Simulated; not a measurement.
# Sn: single points about a listed cell, part 2 of 2

A set of self-consistent runs on Sn under random distortions, swapped elements, distortions that keep the symmetry, other functionals, to map its energy surface near the listed cell.

DFT PBE, scalar-relativistic, plane waves, PAW. The steps go on from the part before.

## (7) Functional and cell changed: r2SCAN

Against the listed cell: strain xx, yy, zz, yz, xz, xy = -2.6, -2.6, -2.6, +0.0, +0.0, +0.0 %.

input.yaml

```yaml
crystal:
  lattice:
    - [-1.5499472625, 1.5499472625, 2.8408635775]
    - [1.5499472625, -1.5499472625, 2.8408635775]
    - [1.5499472625, 1.5499472625, -2.8408635775]
  atoms:
    - { symbol: Sn, position: [0.0, 0.0, 0.0] }
basis:
  ecutwfc: 500
kpoints:
  mp_grid: { grid: [18, 18, 18] }
hamiltonian:
  xc: r2scan
scf:
  occupations: { method: gaussian, width: 0.1 }
output:
  forces: true
  stress: true
  eigenvalues: true
  populations: true
```

The program printed, shortened:

```text
Warning: RAYON_NUM_THREADS=1 ignored (pool sized by the plan → 1); use --threads N
[...]
Pseudopotentials: kind: paw
Pseudopotential: Sn, paw, valence charge 14, recommended cutoff 500 eV (meta_gga), Sn.paw
Functional definition: r2SCAN
[...]
Crystal: 1 atoms, lattice volume = 27.299 Å³
Basis set: ecut = 500 eV, 711 PW (Γ), exchange–correlation on 108×108×108 points (64 copies of the dense FFT grid, shifted against one another)
Bands: 11, of which v1, the nominal top of the filled ones, is band 7 counted from 1 (6 counted from 0)
Symmetry: 16 space group operations
Space group: I4/mmm (ITA 139), of the structure as read, at distance tolerance 3.0e-5 Å
k-points: 480 of 5832
[...]
SCF iter   1: F=—  HF=-6038.372179 eV  |F-HF|=—  |Δ(HF+E_count)|=         —  Δρ=4.74e-3  dr2=2.56e-3  dr2_τ=3.63e-4  ethr=1.77e-3  ⟨swp⟩=5.0  Hψ=31441  notcnv=0
[...]
SCF iter   6: F=-6038.379350 eV  HF=-6038.379350 eV  |F-HF|=4.15e-8  |Δ(HF+E_count)|=   1.14e-6  Δρ=1.22e-5  dr2=3.66e-8  dr2_τ=6.63e-10  ethr=7.14e-10  ⟨swp⟩=6.8  Hψ=26369  notcnv=0
[...]
SCF converged after 6 iterations
Free energy (F): -6038.379350 eV
[...]
E sigma→0 (E₀):  -6038.378279 eV
Entropy (-TS):   -0.002142 eV (-2.142 meV/atom)
Fermi energy:    10.778632 eV
[...]
--- Forces (eV/Å), atoms counted from 1 ---
  atom   1  Sn    -0.00000000     0.00000000     0.00000000
[...]
--- Stress (GPa, compression-positive) ---
        1.428186      -0.000000       0.000000
       -0.000000       1.428186       0.000000
        0.000000      -0.000000      -0.854999
  P = ⅓ Tr σ = 0.6671 GPa (6.671 kbar)
--- Band table (eV; the first three rows and the last of 480) ---
  k-point 0: bands = ["-11.7259", "-11.6147", "-11.4975", "-11.4975", "-11.3811", "-0.9299", "17.4089", "19.0957", "19.0957", "22.4316", "22.7280"]
[...]
--- Löwdin populations: 1 site ---
  site symbol       q [e]
     0     Sn     13.9599
  spilling = 0.002866 (of n_electrons = 14.000000)
```

It took 21 s on 1 thread of an Arm CPU, shared host; peak memory 0.58 GiB.

Site by site:

| atom | Löwdin electrons |
| --- | --- |
| Sn1 | 13.96 |

## (8) One element swapped, cell strained: Sn → Si, first probe

The change: Si takes all sites of Sn, and lengths are scaled by 0.879 as a first guess of the size; strain xx, yy, zz, yz, xz, xy = -1.3, -1.3, +1.7, +0.0, +0.0, +0.0 %.

input.yaml

```yaml
crystal:
  lattice:
    - [-1.3808098189, 1.3808098189, 2.607752997]
    - [1.3808098189, -1.3808098189, 2.607752997]
    - [1.3808098189, 1.3808098189, -2.607752997]
  atoms:
    - { symbol: Si, position: [0.0, 0.0, 0.0] }
basis:
  ecutwfc: 420
kpoints:
  mp_grid: { grid: [10, 10, 10] }
hamiltonian:
  xc: pbe
scf:
  occupations: { method: gaussian, width: 0.1 }
output:
  forces: true
  stress: true
  eigenvalues: true
```

The program printed, shortened:

```text
Warning: RAYON_NUM_THREADS=1 ignored (pool sized by the plan → 1); use --threads N
[...]
Pseudopotentials: kind: paw
Pseudopotential: Si, paw, valence charge 4, recommended cutoff 420 eV (normal), Si.paw
Functional definition: PBE
[...]
Crystal: 1 atoms, lattice volume = 19.888 Å³
Basis set: ecut = 420 eV, 413 PW (Γ), exchange–correlation on 48×48×48 points (8 copies of the dense FFT grid, shifted against one another)
Bands: 6, of which v1, the nominal top of the filled ones, is band 2 counted from 1 (1 counted from 0)
Symmetry: 16 space group operations
Space group: I4/mmm (ITA 139), of the structure as read, at distance tolerance 2.7e-5 Å
k-points: 102 of 1000
[...]
SCF iter   1: F=—  HF=-635.024231 eV  |F-HF|=—  |Δ(HF+E_count)|=         —  Δρ=2.05e-3  dr2=6.88e-4  ethr=1.77e-3  ⟨swp⟩=5.9  Hψ=5826  notcnv=0
[...]
SCF iter   6: F=-635.024244 eV  HF=-635.024244 eV  |F-HF|=2.05e-12  |Δ(HF+E_count)|=  8.14e-11  Δρ=1.76e-7  dr2=7.05e-12  ethr=2.05e-11  ⟨swp⟩=1.7  Hψ=1973  notcnv=0
[...]
SCF converged after 6 iterations
Free energy (F): -635.024244 eV
[...]
E sigma→0 (E₀):  -635.022964 eV
Entropy (-TS):   -0.002560 eV (-2.560 meV/atom)
Fermi energy:    6.781783 eV
[...]
--- Forces (eV/Å), atoms counted from 1 ---
  atom   1  Si     0.00000000     0.00000000     0.00000000
[...]
--- Stress (GPa, compression-positive) ---
      -14.745269      -0.000000      -0.000000
       -0.000000     -14.745269       0.000000
       -0.000000       0.000000      -9.565704
  P = ⅓ Tr σ = -13.0187 GPa (-130.187 kbar)
--- Band table (eV; the first three rows and the last of 102) ---
  k-point 0: bands = ["-5.0216", "12.7691", "15.0921", "15.0921", "16.1628", "16.6062"]
[...]
```

Wall time 1 s (1 thread of an Arm CPU, shared host); peak memory 0.32 GiB.

## (9) Substitution of an element, cell strained: Sn → Si

Edit input.yaml of step 8 so:

```diff
@@ -10,3 +10,3 @@
 kpoints:
-  mp_grid: { grid: [10, 10, 10] }
+  mp_grid: { grid: [22, 22, 22] }
 hamiltonian:
```

The program printed, shortened:

```text
Warning: RAYON_NUM_THREADS=1 ignored (pool sized by the plan → 1); use --threads N
[...]
Pseudopotentials: kind: paw
Pseudopotential: Si, paw, valence charge 4, recommended cutoff 420 eV (normal), Si.paw
Functional definition: PBE
[...]
Crystal: 1 atoms, lattice volume = 19.888 Å³
Basis set: ecut = 420 eV, 413 PW (Γ), exchange–correlation on 48×48×48 points (8 copies of the dense FFT grid, shifted against one another)
Bands: 6, of which v1, the nominal top of the filled ones, is band 2 counted from 1 (1 counted from 0)
Symmetry: 16 space group operations
Space group: I4/mmm (ITA 139), of the structure as read, at distance tolerance 2.7e-5 Å
k-points: 834 of 10648
[...]
SCF iter   1: F=—  HF=-635.029004 eV  |F-HF|=—  |Δ(HF+E_count)|=         —  Δρ=1.25e-3  dr2=1.70e-4  ethr=1.77e-3  ⟨swp⟩=5.8  Hψ=47508  notcnv=0
[...]
SCF iter   6: F=-635.029199 eV  HF=-635.029199 eV  |F-HF|=2.29e-11  |Δ(HF+E_count)|=  6.10e-11  Δρ=4.78e-7  dr2=5.77e-11  ethr=3.02e-11  ⟨swp⟩=2.2  Hψ=15936  notcnv=0
[...]
SCF converged after 6 iterations
Free energy (F): -635.029199 eV
[...]
E sigma→0 (E₀):  -635.027764 eV
Entropy (-TS):   -0.002870 eV (-2.870 meV/atom)
Fermi energy:    6.722102 eV
[...]
--- Forces (eV/Å), atoms counted from 1 ---
  atom   1  Si     0.00000000    -0.00000000    -0.00000000
[...]
--- Stress (GPa, compression-positive) ---
      -14.597309      -0.000000      -0.000000
       -0.000000     -14.597309       0.000000
       -0.000000       0.000000     -11.059330
  P = ⅓ Tr σ = -13.4180 GPa (-134.180 kbar)
--- Band table (eV; the first three rows and the last of 834) ---
  k-point 0: bands = ["-5.0211", "12.7634", "15.0957", "15.0957", "16.1705", "16.6059"]
[...]
```

Wall time 6.2 s (1 thread of an Arm CPU, shared host); peak memory 0.46 GiB.

## (10) A change within the space group

What differs from the listed cell: strain xx, yy, zz, yz, xz, xy = +5.9, +5.9, -0.1, +0.0, +0.0, +0.0 %.

input.yaml

```yaml
crystal:
  lattice:
    - [-1.684699695, 1.684699695, 2.912909289]
    - [1.684699695, -1.684699695, 2.912909289]
    - [1.684699695, 1.684699695, -2.912909289]
  atoms:
    - { symbol: Sn, position: [0.0, 0.0, 0.0] }
basis:
  ecutwfc: 420
kpoints:
  mp_grid: { grid: [18, 18, 18] }
hamiltonian:
  xc: pbe
scf:
  occupations: { method: gaussian, width: 0.1 }
output:
  forces: true
  stress: true
  eigenvalues: true
```

The program printed, shortened:

```text
Warning: RAYON_NUM_THREADS=1 ignored (pool sized by the plan → 1); use --threads N
[...]
Pseudopotentials: kind: paw
Pseudopotential: Sn, paw, valence charge 14, recommended cutoff 420 eV (normal), Sn.paw
Functional definition: PBE
[...]
Crystal: 1 atoms, lattice volume = 33.070 Å³
Basis set: ecut = 420 eV, 637 PW (Γ), exchange–correlation on 54×54×54 points (8 copies of the dense FFT grid, shifted against one another)
Bands: 11, of which v1, the nominal top of the filled ones, is band 7 counted from 1 (6 counted from 0)
Symmetry: 16 space group operations
Space group: I4/mmm (ITA 139), of the structure as read, at distance tolerance 3.2e-5 Å
k-points: 480 of 5832
[...]
SCF iter   1: F=—  HF=-6024.042118 eV  |F-HF|=—  |Δ(HF+E_count)|=         —  Δρ=8.05e-4  dr2=1.65e-4  ethr=1.77e-3  ⟨swp⟩=5.1  Hψ=31488  notcnv=0
[...]
SCF iter   6: F=-6024.041656 eV  HF=-6024.041656 eV  |F-HF|=4.20e-10  |Δ(HF+E_count)|=   1.72e-9  Δρ=2.16e-6  dr2=2.44e-9  ethr=3.44e-10  ⟨swp⟩=3.8  Hψ=22703  notcnv=0
[...]
SCF converged after 6 iterations
Free energy (F): -6024.041656 eV
[...]
E sigma→0 (E₀):  -6024.039818 eV
Entropy (-TS):   -0.003676 eV (-3.676 meV/atom)
Fermi energy:    8.248115 eV
[...]
--- Forces (eV/Å), atoms counted from 1 ---
  atom   1  Sn     0.00000000     0.00000000     0.00000000
[...]
--- Stress (GPa, compression-positive) ---
       -4.683209      -0.000000       0.000000
       -0.000000      -4.683209      -0.000000
        0.000000       0.000000      -6.040138
  P = ⅓ Tr σ = -5.1355 GPa (-51.355 kbar)
--- Band table (eV; the first three rows and the last of 480) ---
  k-point 0: bands = ["-13.3325", "-13.2924", "-13.2535", "-13.2535", "-13.1919", "-1.6207", "13.8364", "14.5588", "14.5588", "18.5569", "18.9552"]
[...]
```

Wall time 8.2 s (1 thread of an Arm CPU, shared host); peak memory 0.5 GiB.

## (11) Summary of results

What follows sums up all 2 parts.

```
step                                                case  energy (meV/atom)  pressure (GPa)  largest force (eV/Å)  gap on the mesh (eV)
   3   substitution of an element, cell strained: Sn → C                n/a           -33.8                  0.00                  0.00
   4                  a random distortion, cell strained               +0.0            -5.0                  0.00                  0.00
   5                     a change within the space group             -54.6*            -3.2                  0.00                  0.00
   6                a distortion that keeps the symmetry             -60.5*            -1.7                  0.00                  0.00
   7                 functional and cell changed: r2SCAN                n/a             0.7                  0.00                  0.00
   9  substitution of an element, cell strained: Sn → Si                n/a           -13.4                  0.00                  0.00
  10                     a change within the space group             -22.9*            -5.1                  0.00                  0.00
```

Energies are counted from step 4, with the smearing taken to zero; a star marks another k mesh, which can shift energies by itself, so starred rows don't rank against the others. Other atoms or functionals have another zero of energy (n/a). A gap of 0.00 means none on the mesh at this level.

**Reading.** With one atom in the cell, moving it shifts the whole crystal, so no force arises from that. The distorted cells of the listed formula and level show no gap on the mesh.
